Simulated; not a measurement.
# ScZn12: one candidate structure, part 3 of 3

Aim: relax ScZn12 from this start, structure reported for this formula (I4/mmm, No. 139), and see where it ends.

DFT PBE, scalar-relativistic, plane waves, PAW. Earlier steps stand in the parts before.

**4. The relaxation**

Contents of input.yaml:

```yaml
crystal:
  lattice:
    - [-4.3624276679, 4.3624276679, 2.6381705766]
    - [4.3624276679, -4.3624276679, 2.6381705766]
    - [4.3624276679, 4.3624276679, -2.6381705766]
  atoms:
    - { symbol: Sc, position: [0.0, 0.0, 0.0] }
    - { symbol: Zn, position: [0.5, 0.5, 0.5] }
    - { symbol: Zn, position: [0.5, 0.0, 0.0] }
    - { symbol: Zn, position: [0.0, 0.0, 0.5] }
    - { symbol: Zn, position: [0.0, 0.5, 0.0] }
    - { symbol: Zn, position: [0.0, 0.3512082413, 0.3512082413] }
    - { symbol: Zn, position: [0.3512082413, 0.0, 0.3512082413] }
    - { symbol: Zn, position: [0.0, 0.6487917587, 0.6487917587] }
    - { symbol: Zn, position: [0.6487917587, 0.0, 0.6487917587] }
    - { symbol: Zn, position: [0.5, 0.2861938495, 0.7861938495] }
    - { symbol: Zn, position: [0.2861938495, 0.5, 0.7861938495] }
    - { symbol: Zn, position: [0.5, 0.7138061505, 0.2138061505] }
    - { symbol: Zn, position: [0.7138061505, 0.5, 0.2138061505] }
basis:
  ecutwfc: 420
kpoints:
  mp_grid: { grid: [8, 8, 8] }
hamiltonian:
  xc: pbe
scf:
  occupations: { method: gaussian, width: 0.1 }
output:
  forces: true
  stress: true
  eigenvalues: true
relax:
  adjacent_minimum: "off"
  f_tol: 0.01
  max_steps: 80
  cell: { stress_tol: 0.05 }
```

Run with:

```sh
$ dft run input.yaml --threads 1 --pin off --max-ram 2560MiB --backend cpu --events-out ev --progress --plain --runs-dir out
```

Log:

```text
Warning: RAYON_NUM_THREADS=1 ignored (pool sized by the plan → 1); use --threads N
Engine: dft, aarch64-unknown-linux-gnu
Pseudopotentials: kind: paw
Pseudopotential: Sc, paw, valence charge 11, recommended cutoff 420 eV (normal), Sc.paw
Pseudopotential: Zn, paw, valence charge 12, recommended cutoff 420 eV (normal), Zn.paw
Functional definition: PBE
  parameter kappa = 0.804
  parameter beta = 0.06672455060314922
  exchange = pbe_x(kappa = kappa, mu = beta*pi^2/3)
  correlation = pbe_c(beta = beta)
Crystal: 13 atoms, lattice volume = 200.826 Å³
Basis set: ecut = 420 eV, 3909 PW (Γ), exchange–correlation on 90×90×90 points (8 copies of the dense FFT grid, shifted against one another)
Bands: 93, of which v1, the nominal top of the filled ones, is band 78 counted from 1 (77 counted from 0)
Symmetry: 16 space group operations
Space group: I4/mmm (ITA 139), of the structure as read, at distance tolerance 5.9e-5 Å
k-points: 59 of 512
Non-local potential: Sc, projectors of the file, l = 0: 3, l = 1: 2, l = 2: 3, l = 3: 1
Non-local potential: Zn, projectors of the file, l = 0: 2, l = 1: 2, l = 2: 3, l = 3: 1
PAW form: soft (Blöchl's): semilocal exchange-correlation on the pseudo side does not see the compensation charge
PAW one-centre angular grid: Sc, 590 points (default); XC on 64 Gauss nodes
PAW one-centre angular grid: Zn, 590 points (default); XC on 64 Gauss nodes
Initial density: superposition of atomic densities (neutral atoms: chi_scale 0, normalization atom), corrected by the library's trained network
Initial wavefunctions: pseudopotential atomic-orbital guess
Functional: x = pbe(κ = 0.804, μ = 0.2195149727645171), c = pbe(β = 0.06672455060314922)
SCF iter   1: F=—  HF=-41965.912667 eV  |F-HF|=—  |Δ(HF+E_count)|=         —  Δρ=1.83e-3  dr2=1.35e-2  ethr=1.77e-3  ⟨swp⟩=6.9  Hψ=23760  notcnv=0  defer=41
preconditioner: auto → Kerker (q_TF=auto, 2.613 Å⁻¹)  [metal: Δε(μ)=0.047 eV  Ē_g=10.631 eV  σ=0.100 eV  W_gap=0.25  n_scr=62 (ndim 8)  ℏωp=32.4 eV  f_vac=0.000  D(μ)=2.54/eV (n_scr^D=16)]
SCF iter   2: F=—  HF=-41965.910946 eV  |F-HF|=—  |Δ(HF+E_count)|=   1.72e-3  Δρ=1.17e-3  dr2=6.69e-3  ethr=8.70e-6  ⟨swp⟩=1.1  Hψ=6320  notcnv=0  defer=49
SCF iter   3: F=—  HF=-41965.910375 eV  |F-HF|=—  |Δ(HF+E_count)|=   5.72e-4  Δρ=7.12e-4  dr2=6.24e-4  ethr=4.32e-6  ⟨swp⟩=2.0  Hψ=8990  notcnv=0  defer=49
SCF iter   4: F=—  HF=-41965.909976 eV  |F-HF|=—  |Δ(HF+E_count)|=   3.99e-4  Δρ=2.00e-4  dr2=9.01e-5  ethr=4.03e-7  ⟨swp⟩=2.0  Hψ=9360  notcnv=0  defer=49
SCF iter   5: F=—  HF=-41965.909965 eV  |F-HF|=—  |Δ(HF+E_count)|=   1.10e-5  Δρ=6.70e-5  dr2=2.11e-5  ethr=5.82e-8  ⟨swp⟩=2.0  Hψ=9624  notcnv=0  defer=49
SCF iter   6: F=—  HF=-41965.909962 eV  |F-HF|=—  |Δ(HF+E_count)|=   2.71e-6  Δρ=2.94e-5  dr2=2.39e-6  ethr=1.36e-8  ⟨swp⟩=2.6  Hψ=9292  notcnv=0  defer=49
SCF iter   7: F=—  HF=-41965.909961 eV  |F-HF|=—  |Δ(HF+E_count)|=   4.74e-7  Δρ=1.92e-5  dr2=5.64e-7  ethr=1.54e-9  ⟨swp⟩=2.0  Hψ=9561  notcnv=0  defer=49
SCF iter   8: F=-41965.909961 eV  HF=-41965.909961 eV  |F-HF|=3.27e-8  |Δ(HF+E_count)|=   2.44e-7  Δρ=4.34e-6  dr2=5.80e-8  ethr=6.45e-11  ⟨swp⟩=8.4  Hψ=31321  notcnv=0
SCF 1 converged in 8 iterations: F = -41965.909961 eV  dr2 = 5.80e-8
relax step   1: F+E_penalty+E_count = -41965.90996121 eV  Δ(F+E_penalty+E_count) = +0.000e0 eV  max|allowed force component| = 2.868e-2 eV/Å  Δτ_max = 0.0000 Å  P = -0.327 GPa  Ω = 200.826 Å³  (8 SCF iters, dr2 threshold 1.00e-7 eV, accepted)
Crystal: 13 atoms, lattice volume = 199.945 Å³
Basis set: ecut = 420 eV, 3917 PW (Γ), exchange–correlation on 90×90×90 points (8 copies of the dense FFT grid, shifted against one another)
Initial density: handed on by an earlier stage of this run
Initial wavefunctions: those handed on with the density
iter 1 solved again at ethr=8.55e-7 eV; its pass at ethr=3.10e-3 eV (dr2=1.33e-3 eV) is discarded
SCF iter   1: F=—  HF=-41965.924828 eV  |F-HF|=—  |Δ(HF+E_count)|=         —  Δρ=7.30e-4  dr2=1.57e-3  ethr=8.55e-7  ⟨swp⟩=2.1  Hψ=28176  notcnv=0
preconditioner: auto → Kerker (q_TF=auto, 2.615 Å⁻¹)  [metal: Δε(μ)=0.014 eV  Ē_g=10.623 eV  σ=0.100 eV  W_gap=0.08  n_scr=62 (ndim 8)  ℏωp=32.5 eV  f_vac=0.000  D(μ)=2.92/eV (n_scr^D=16)]
SCF iter   2: F=—  HF=-41965.924629 eV  |F-HF|=—  |Δ(HF+E_count)|=   1.99e-4  Δρ=3.57e-4  dr2=5.06e-4  ethr=8.55e-7  ⟨swp⟩=2.1  Hψ=9291  notcnv=0
SCF iter   3: F=—  HF=-41965.924542 eV  |F-HF|=—  |Δ(HF+E_count)|=   8.69e-5  Δρ=2.24e-4  dr2=1.29e-4  ethr=3.27e-7  ⟨swp⟩=2.5  Hψ=10074  notcnv=0
SCF iter   4: F=—  HF=-41965.924509 eV  |F-HF|=—  |Δ(HF+E_count)|=   3.34e-5  Δρ=6.50e-5  dr2=8.03e-6  ethr=8.34e-8  ⟨swp⟩=2.0  Hψ=9373  notcnv=0
iter 5 did not close the SCF: its close was put off for the readings that it lacked (scf_convergence_deferred on its scf_iter line)
SCF iter   5: F=-41965.924509 eV  HF=-41965.924509 eV  |F-HF|=1.74e-7  |Δ(HF+E_count)|=   6.42e-8  Δρ=1.17e-5  dr2=4.08e-7  ethr=5.18e-9  ⟨swp⟩=2.0  Hψ=10065  notcnv=0
SCF iter   6: F=-41965.924509 eV  HF=-41965.924509 eV  |F-HF|=6.15e-8  |Δ(HF+E_count)|=   3.87e-8  Δρ=5.82e-6  dr2=6.45e-8  ethr=2.63e-10  ⟨swp⟩=2.9  Hψ=20970  notcnv=0
SCF 2 converged in 6 iterations: F = -41965.924509 eV  dr2 = 6.45e-8
relax step   2: F+E_penalty+E_count = -41965.92450894 eV  Δ(F+E_penalty+E_count) = -1.455e-2 eV  max|allowed force component| = 1.476e-2 eV/Å  Δτ_max = 0.0023 Å  P = -0.059 GPa  Ω = 199.945 Å³  energy of the carried Pulay correction = +5.370e-4 eV  (6 SCF iters, dr2 threshold 1.30e-6 eV, accepted)
Crystal: 13 atoms, lattice volume = 199.712 Å³
Basis set: ecut = 420 eV, 3901 PW (Γ), exchange–correlation on 90×90×90 points (8 copies of the dense FFT grid, shifted against one another)
iter 1 solved again at ethr=2.67e-7 eV; its pass at ethr=3.10e-3 eV (dr2=4.14e-4 eV) is discarded
SCF iter   1: F=—  HF=-41965.926799 eV  |F-HF|=—  |Δ(HF+E_count)|=         —  Δρ=3.55e-4  dr2=4.61e-4  ethr=2.67e-7  ⟨swp⟩=3.0  Hψ=27838  notcnv=0
preconditioner: auto → Kerker (q_TF=auto, 2.615 Å⁻¹)  [metal: Δε(μ)=0.007 eV  Ē_g=10.636 eV  σ=0.100 eV  W_gap=0.04  n_scr=54 (ndim 8)  ℏωp=32.5 eV  f_vac=0.000  D(μ)=3.23/eV (n_scr^D=16)]
SCF iter   2: F=—  HF=-41965.926727 eV  |F-HF|=—  |Δ(HF+E_count)|=   7.19e-5  Δρ=2.09e-4  dr2=1.93e-4  ethr=2.67e-7  ⟨swp⟩=1.0  Hψ=5487  notcnv=0
SCF iter   3: F=—  HF=-41965.926706 eV  |F-HF|=—  |Δ(HF+E_count)|=   2.13e-5  Δρ=1.06e-4  dr2=2.01e-5  ethr=1.25e-7  ⟨swp⟩=2.0  Hψ=9980  notcnv=0
SCF iter   4: F=—  HF=-41965.926696 eV  |F-HF|=—  |Δ(HF+E_count)|=   9.92e-6  Δρ=3.73e-5  dr2=2.88e-6  ethr=1.29e-8  ⟨swp⟩=2.0  Hψ=9713  notcnv=0
iter 5 did not close the SCF: its close was put off for the readings that it lacked (scf_convergence_deferred on its scf_iter line)
SCF iter   5: F=-41965.926696 eV  HF=-41965.926696 eV  |F-HF|=9.37e-8  |Δ(HF+E_count)|=   4.57e-7  Δρ=6.69e-6  dr2=1.87e-7  ethr=1.86e-9  ⟨swp⟩=2.0  Hψ=10049  notcnv=0
SCF iter   6: F=-41965.926696 eV  HF=-41965.926696 eV  |F-HF|=2.35e-8  |Δ(HF+E_count)|=   4.32e-9  Δρ=3.41e-6  dr2=2.43e-8  ethr=1.21e-10  ⟨swp⟩=3.1  Hψ=20529  notcnv=0
SCF 3 converged in 6 iterations: F = -41965.926696 eV  dr2 = 2.43e-8
relax step   3: F+E_penalty+E_count = -41965.92669569 eV  Δ(F+E_penalty+E_count) = -2.187e-3 eV  max|allowed force component| = 4.406e-3 eV/Å  Δτ_max = 0.0017 Å  P = -0.005 GPa  Ω = 199.712 Å³  energy of the carried Pulay correction = +6.795e-4 eV  (6 SCF iters, dr2 threshold 5.96e-7 eV, accepted)
Initial wavefunctions: pseudopotential atomic-orbital guess (no wavefunctions were taken with the density)
iter 1 solved again at ethr=7.24e-8 eV; its pass at ethr=3.10e-3 eV (dr2=1.12e-4 eV) is discarded
SCF iter   1: F=—  HF=-41965.925928 eV  |F-HF|=—  |Δ(HF+E_count)|=         —  Δρ=1.86e-4  dr2=1.68e-6  ethr=7.24e-8  ⟨swp⟩=3.1  Hψ=36556  notcnv=0
preconditioner: auto → Kerker (q_TF=auto, 2.615 Å⁻¹)  [metal: Δε(μ)=0.005 eV  Ē_g=10.639 eV  σ=0.100 eV  W_gap=0.03  n_scr=54 (ndim 8)  ℏωp=32.5 eV  f_vac=0.000  D(μ)=3.23/eV (n_scr^D=16)]
SCF iter   2: F=—  HF=-41965.926055 eV  |F-HF|=—  |Δ(HF+E_count)|=   1.27e-4  Δρ=9.63e-5  dr2=7.64e-7  ethr=1.09e-9  ⟨swp⟩=2.0  Hψ=9732  notcnv=0
SCF iter   3: F=—  HF=-41965.926120 eV  |F-HF|=—  |Δ(HF+E_count)|=   6.48e-5  Δρ=1.70e-5  dr2=4.43e-8  ethr=4.93e-10  ⟨swp⟩=2.0  Hψ=9134  notcnv=0
SCF iter   4: F=—  HF=-41965.926121 eV  |F-HF|=—  |Δ(HF+E_count)|=   1.75e-6  Δρ=2.23e-6  dr2=4.43e-9  ethr=2.86e-11  ⟨swp⟩=2.0  Hψ=9843  notcnv=0
SCF iter   5: F=—  HF=-41965.926121 eV  |F-HF|=—  |Δ(HF+E_count)|=   2.56e-8  Δρ=6.78e-7  dr2=5.79e-10  ethr=2.86e-12  ⟨swp⟩=2.0  Hψ=9596  notcnv=0
SCF iter   6: F=-41965.926121 eV  HF=-41965.926121 eV  |F-HF|=6.55e-11  |Δ(HF+E_count)|=   1.75e-9  Δρ=1.88e-7  dr2=8.46e-11  ethr=1.00e-12  ⟨swp⟩=5.4  Hψ=22645  notcnv=0
SCF 4 converged in 6 iterations: F = -41965.926121 eV  dr2 = 8.46e-11
relax step   4: F+E_penalty+E_count = -41965.92612131 eV  Δ(F+E_penalty+E_count) = +5.744e-4 eV  max|allowed force component| = 4.364e-3 eV/Å  Δτ_max = 0.0000 Å  P = -0.005 GPa  Ω = 199.712 Å³  stress off target by 4.66e-3 GPa  SCF on the basis re-selected at this cell (its energy is not comparable with the rows above)  (6 SCF iters)
basis re-selected at this cell: Δ(F+E_penalty+E_count) = +5.744e-4 eV, ΔP = +0.001 GPa vs the last step (what re-selecting the basis moved, of the pressure what is left beyond the Pulay correction that the steps carried, after the strain that the cell walked since its last selection, with what the two solves' SCF thresholds leave and, on support functions, any second-order correction that the steps lacked; it is no measure of the basis error at this ecutwfc). This SCF's stress stands 4.66e-3 GPa from its target on what of the cell is left free (relax.cell.stress_tol is 5.00e-2 GPa) and its largest allowed force component is 4.36e-3 eV/Å (relax.f_tol is 1.00e-2 eV/Å): within both
SCF converged after 6 iterations
Free energy (F): -41965.926121 eV
Harris-Foulkes:  -41965.926121 eV  (|F-HF|=6.55e-11)
Internal energy: -41965.909995 eV  (E = F + TS)
E sigma→0 (E₀):  -41965.918058 eV
Entropy (-TS):   -0.016126 eV (-1.240 meV/atom)
Fermi energy:    11.288435 eV
--- Per-component energies (eV) ---
  E_band       = 466.742486
  E_kinetic    = 1835.715566
  E_local      = -19595.407504  (includes V_loc(G=0)·N_el)
  E_nonlocal   = 7400.926269
  E_hartree    = 8197.650839
  E_xc         = -1761.394523
  E_vxc        = -766.715204  (∫ρ·V_xc dr)
  E_paw        = -22845.057666  (= ΣΔE_a)
  E_vpaw       = -4803.073769  (= ΣTr[D̂ρ^β])
  E_aug_tail   = -0.004432  (compensation charges beyond the density's cutoff)
  E_ewald      = -15198.338543
  E_smearing   = -0.016126  (= −TS)
  E_closure    = -0.000000  (closes the sum)
  Σ components = -41965.926121   (vs F -41965.926121, Δ=0.00e0)
--- Forces (eV/Å), atoms counted from 1 ---
  atom   1  Sc    -0.00000000     0.00000000     0.00000000
  atom   2  Zn     0.00000000     0.00000000     0.00000000
  atom   3  Zn     0.00000000    -0.00000000    -0.00000000
  atom   4  Zn     0.00000000     0.00000000     0.00000000
  atom   5  Zn     0.00000000    -0.00000000    -0.00000000
  atom   6  Zn     0.00024030     0.00000000     0.00000000
  atom   7  Zn    -0.00000000     0.00024030    -0.00000000
  atom   8  Zn    -0.00024030    -0.00000000     0.00000000
  atom   9  Zn     0.00000000    -0.00024030    -0.00000000
  atom  10  Zn     0.00436394     0.00000000     0.00000000
  atom  11  Zn     0.00000000     0.00436394     0.00000000
  atom  12  Zn    -0.00436394    -0.00000000     0.00000000
  atom  13  Zn    -0.00000000    -0.00436394     0.00000000
  max |Σ_I F_I| component: 5.64e-18 eV/Å
--- Stress (GPa, compression-positive) ---
       -0.004651       0.000000       0.000000
        0.000000      -0.004651       0.000000
        0.000000      -0.000000      -0.004663
  P = ⅓ Tr σ = -0.0047 GPa (-0.047 kbar)
--- Band table (eV; the first three rows and the last of 59) ---
  k-point 0: bands = ["-38.7467", "-17.3948", "-17.3439", "-17.3439", "0.8590", "2.5571", "2.7157", "2.7342", "3.0021", "3.0443", "3.0443", "3.0523", "3.0531", "3.1535", "3.2440", "3.2608", "3.2810", "3.2810", "3.2932", "3.2932", "3.3897", "3.5036", "3.5036", "3.5124", "3.5149", "3.5648", "3.5648", "3.5848", "3.6243", "3.6244", "3.7120", "3.7120", "3.7198", "3.7300", "3.7300", "3.8267", "3.8267", "3.8305", "3.8472", "3.8716", "3.8732", "3.8876", "3.8876", "3.9060", "3.9494", "4.0141", "4.0230", "4.0230", "4.0698", "4.0884", "4.0884", "4.1170", "4.1643", "4.2112", "4.2112", "4.2130", "4.2288", "4.2902", "4.2902", "4.3791", "4.3791", "4.4088", "4.4337", "4.4337", "4.4368", "5.0096", "5.7173", "5.7173", "6.6699", "8.1663", "8.1663", "9.2860", "9.3787", "9.3787", "9.5348", "9.5348", "9.6767", "9.7870", "9.8247", "10.2535", "12.6862", "13.0223", "13.3223", "13.3223", "13.8040", "14.3724", "16.7212", "16.7212", "16.8060", "17.0200", "17.0325", "17.0596", "17.3788"]
  k-point 1: bands = ["-38.7467", "-17.3948", "-17.3439", "-17.3439", "0.9172", "2.5707", "2.6584", "2.7302", "2.9996", "3.0261", "3.0325", "3.0492", "3.0523", "3.1539", "3.1974", "3.2614", "3.2720", "3.2878", "3.2892", "3.3290", "3.4204", "3.4482", "3.4597", "3.4891", "3.5247", "3.5546", "3.6129", "3.6178", "3.6491", "3.6520", "3.6549", "3.7105", "3.7184", "3.7447", "3.7636", "3.7970", "3.8243", "3.8303", "3.8464", "3.8726", "3.8790", "3.8870", "3.9014", "3.9284", "3.9695", "4.0146", "4.0202", "4.0235", "4.0357", "4.0868", "4.1015", "4.1615", "4.1627", "4.1871", "4.2040", "4.2265", "4.2687", "4.2880", "4.2986", "4.3687", "4.3780", "4.3934", "4.4175", "4.4194", "4.4261", "4.7637", "5.7417", "5.7634", "7.1437", "7.9726", "7.9776", "8.8443", "8.9821", "9.2190", "9.2732", "9.8858", "9.9371", "10.2543", "10.3879", "10.5097", "12.8976", "13.0986", "13.3042", "13.3697", "13.8238", "14.2995", "15.5940", "15.7361", "16.1669", "16.5618", "16.9064", "17.0060", "17.3539"]
  k-point 2: bands = ["-38.7467", "-17.3948", "-17.3440", "-17.3439", "1.0885", "2.4440", "2.6354", "2.7250", "2.9675", "2.9702", "3.0150", "3.0629", "3.0747", "3.1369", "3.1577", "3.2488", "3.2668", "3.2719", "3.3017", "3.3219", "3.3766", "3.4127", "3.4143", "3.5063", "3.5629", "3.5734", "3.5945", "3.6125", "3.6682", "3.6714", "3.6905", "3.7123", "3.7306", "3.7546", "3.7822", "3.7996", "3.8230", "3.8514", "3.8568", "3.8595", "3.8665", "3.8857", "3.9285", "3.9405", "3.9517", "4.0027", "4.0442", "4.0481", "4.0753", "4.0882", "4.1372", "4.1612", "4.1670", "4.1890", "4.2004", "4.2425", "4.2828", "4.3182", "4.3223", "4.3380", "4.3556", "4.3685", "4.3760", "4.3771", "4.4033", "4.4347", "5.8881", "5.9026", "7.5137", "7.5383", "8.1094", "8.4868", "8.5848", "8.8937", "9.0876", "10.3739", "10.6419", "10.6444", "10.8802", "11.3729", "12.9228", "13.2308", "13.5147", "13.7763", "13.8069", "13.8412", "14.5933", "14.7528", "15.0566", "15.9091", "16.2008", "16.5266", "17.3742"]
  k-point 58: bands = ["-38.7467", "-17.3948", "-17.3441", "-17.3441", "2.0228", "2.0228", "2.7032", "2.7032", "2.8981", "2.9994", "2.9994", "3.0155", "3.0839", "3.1675", "3.1675", "3.1936", "3.3136", "3.3360", "3.3426", "3.3426", "3.3680", "3.3695", "3.3848", "3.4617", "3.4617", "3.4804", "3.4804", "3.5901", "3.6209", "3.6441", "3.6744", "3.7738", "3.7751", "3.7751", "3.7826", "3.8452", "3.8452", "3.8453", "3.8549", "3.8806", "3.8806", "3.9353", "3.9510", "3.9848", "4.0162", "4.0176", "4.0176", "4.0328", "4.0630", "4.0687", "4.0738", "4.0738", "4.1509", "4.1605", "4.1734", "4.1734", "4.2588", "4.3131", "4.3131", "4.3664", "4.3692", "4.3692", "4.4229", "4.4230", "4.4380", "4.4380", "4.4572", "4.4610", "7.5614", "7.5640", "8.7709", "10.2250", "10.2250", "10.2799", "10.3762", "10.6028", "10.8210", "11.9117", "11.9117", "12.1353", "12.4037", "12.4037", "12.9708", "12.9708", "13.2393", "13.4671", "13.4671", "13.4903", "13.8262", "14.6917", "14.7827", "15.2149", "16.2499"]
--- Relaxed structure (3 steps of the walk, 3 accepted, 1 SCFs on fresh bases) ---
  F+E_penalty+E_count = -41965.92612131 eV   max|allowed force component| = 4.364e-3 eV/Å   (the final SCF, on the basis selected at the relaxed cell)
  cell:  # Å, volume = 199.7123 Å³
    - [-4.384008839666452, 4.384008839666452, 2.5977773923360483]
    - [4.384008839666452, -4.384008839666452, 2.5977773923360483]
    - [4.384008839666452, 4.384008839666452, -2.5977773923360483]
  atoms:
    - { symbol: Sc, position: [-6.6912418295858094e-21, -1.0514808589348805e-20, -1.7206050418934562e-20] }
    - { symbol: Zn, position: [0.5, 0.5, 0.5] }
    - { symbol: Zn, position: [0.5, 0.0, 0.0] }
    - { symbol: Zn, position: [0.0, 0.0, 0.5] }
    - { symbol: Zn, position: [0.0, 0.5, 0.0] }
    - { symbol: Zn, position: [-6.691241829585704e-21, 0.35133489864399986, 0.35133489864399986] }
    - { symbol: Zn, position: [0.35133489864399986, -1.0514808589349048e-20, 0.35133489864399986] }
    - { symbol: Zn, position: [-6.691241829585474e-21, 0.6486651013560001, 0.6486651013560001] }
    - { symbol: Zn, position: [0.6486651013560001, -1.0514808589349035e-20, 0.6486651013560001] }
    - { symbol: Zn, position: [0.5000000000000001, 0.28632880811574357, 0.7863288081157437] }
    - { symbol: Zn, position: [0.28632880811574357, 0.5000000000000001, 0.7863288081157437] }
    - { symbol: Zn, position: [0.5, 0.7136711918842564, 0.2136711918842564] }
    - { symbol: Zn, position: [0.7136711918842564, 0.5, 0.2136711918842564] }
```

Run time: 4.6 min. Hardware: 1 thread of Arm Neoverse V2, shared host; peak memory 1 GiB.

The steps of the relaxation:

| step | energy from step 1 (eV/cell) | largest force component (eV/Å) | pressure (GPa) | volume (Å³) |
| --- | --- | --- | --- | --- |
| 1 | 0.0000 | 0.0287 | -0.33 | 200.83 |
| 2 | -0.0145 | 0.0148 | -0.06 | 199.95 |
| 3 | -0.0167 | 0.0044 | -0.01 | 199.71 |
| 4 | -0.0162 | 0.0044 | 0.00 | 199.71 |

Step 1 is the start. Step 4 repeats the geometry before it on a plane-wave basis chosen anew for that cell, so its energy need not be comparable with the rows above.

Lengths and angles in the start's conventional setting:

|  | before | after | change |
| --- | --- | --- | --- |
| a (Å) | 8.725 | 8.768 | +0.5 % |
| b (Å) | 8.725 | 8.768 | +0.5 % |
| c (Å) | 5.276 | 5.196 | -1.5 % |
| volume (Å³/atom) | 15.45 | 15.36 | -0.6 % |
| shortest distance (Å) | 2.569 | 2.568 | 0.0 % |
| space group (0.01 Å) | I4/mmm | I4/mmm | same |

Forces and stress were held to the start's 16 operations: a distortion of lower symmetry was not tested.

**5. Results**

This closing draws on all 3 parts.

Formation energies count from the elements, computed with the same settings in runs not shown here.

| quantity | value |
| --- | --- |
| cell (conventional) | a = 8.768 Å, b = 8.768 Å, c = 5.196 Å, α = 90.00°, β = 90.00°, γ = 90.00° |
| space group | I4/mmm (No. 139) |
| volume | 15.36 Å³/atom |
| gap on the mesh | none (metal) |
| formation energy from the elements | -0.134 eV/atom |

What this shows: The space group stayed I4/mmm, and from the first guess the volume stayed at 15.36 Å³/atom. With -0.13 eV/atom it lies under the elements, which doesn't yet make it stable against other compounds of them.
